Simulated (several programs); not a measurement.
## Many methods on one cell: ReSe2 (P-1)

ReSe2 (P-1) from a database structure, relaxed with r2SCAN+rVV10 in the unnamed code, was computed with several methods. It is triclinic, P-1 (No. 2); conventional cell a = 6.607 Å, b = 6.730 Å, c = 6.810 Å, α = 91.8°, β = 104.8°, γ = 118.9°, 21.01 Å³ an atom. Re has 6 Se at 2.43–2.64 Å and 2 Re at 2.84–2.87 Å; Re has 6 Se at 2.47–2.60 Å and 3 Re at 2.73–2.87 Å; Se has 3 Re at 2.47 Å; Se has 3 Re at 2.43–2.54 Å; Se has 3 Re at 2.49–2.64 Å; Se has 3 Re at 2.58–2.60 Å. The values are computed, spin-unpolarised, and not measurements.

```cif
data_structure
_symmetry_space_group_name_H-M 'P-1'
_symmetry_Int_Tables_number 2
_cell_length_a 6.6068
_cell_length_b 6.7304
_cell_length_c 6.8105
_cell_angle_alpha 91.804
_cell_angle_beta 104.777
_cell_angle_gamma 118.869
_cell_volume 252.12
loop_
_atom_site_label
_atom_site_type_symbol
_atom_site_symmetry_multiplicity
_atom_site_Wyckoff_symbol
_atom_site_fract_x
_atom_site_fract_y
_atom_site_fract_z
_atom_site_occupancy
Re1 Re 2 i 0.06463 0.31570 0.49193 1
Re2 Re 2 i 0.48723 0.29148 0.49716 1
Se1 Se 2 i 0.24925 0.38258 0.21014 1
Se2 Se 2 i 0.72229 0.34014 0.24319 1
Se3 Se 2 i 0.22545 0.10891 0.72044 1
Se4 Se 2 i 0.75383 0.13554 0.69380 1
```

Gaps and times are for a single point on this cell; volume and bulk modulus come from each method's own relaxation or energy curve at fixed shape, which is too stiff where a cell has free coordinates or axes. Times are rough, from shared hosts (Arm Neoverse V1), and each method has its own mesh and cell size. A double dagger marks a value from a curve with shape and coordinates held. A star marks a curve whose lowest point is an end point. GFN1-xTB (tblite) treats a cluster of cells at its zone centre, which samples few k points: where these miss a band edge, the gap comes out too large for that reason alone. Gaps from k meshes are read at a limited set of points (mesh, symmetry points, PBE's band edges), so each method's own least gap may be somewhat smaller. xTB and the PM methods were fitted mostly to molecules, and can miss a solid's gap by electronvolts. Minimal bases can be far off for gaps. Curves at held shape can't give the bulk modulus of a layered or molecular crystal, so none is listed. d marks a direct gap, i an indirect one (no mark: not told apart), a dash a value that wasn't computed or didn't pass its checks.

```
                              method              kind  gap (eV)  own volume (Å³/atom)  bulk modulus (GPa)  atoms computed  processor time
                          PBE-D3(BJ)         semilocal         –                 20.33                   –              12               –
                        r2SCAN+rVV10         semilocal         –                 21.01                   –              12               –
                              PBE-D4         semilocal         –                 20.35                   –              12               –
                   GFN1-xTB (tblite)     tight binding      0.80                21.10‡                   –         cluster               –
light PBE (260 eV and a coarse mesh)  light plane-wave    1.07 i                     –                   –              12            13 s
                      PBE/SZV (CP2K)       small basis    1.03 i               23.44*‡                   –              12               –
                     PBE/DZVP (CP2K)       small basis    1.10 i                21.63‡                   –              12               –
                                 PBE         semilocal    1.08 i                     –                   –              12               –
                                 LDA         semilocal    1.05 i                     –                   –              12               –
                              r2SCAN         semilocal    1.20 i                     –                   –              12               –
                             LC-ωPBE            hybrid    5.93 d                     –                   –              12               –
                               HSE06            hybrid    1.63 i                     –                   –              12               –
                                PBE0            hybrid    2.28 i                     –                   –              12               –
```

Against HSE06 (1.63 eV) and with closed or daggered gaps left aside, the nearest gap at the points sampled is that of r2SCAN (-0.43 eV) and the farthest that of LC-ωPBE (+4.30 eV). HSE06 is only a yardstick of convenience, and nearness to it can be luck.

Runs without a result: GFN2-xTB (tblite) (single point), GLLB-SC (GPAW) (single point), PM7 (MOPAC) (single point).

Spin-orbit coupling is left out, which matters wherever the heavy atoms make up the band edges.
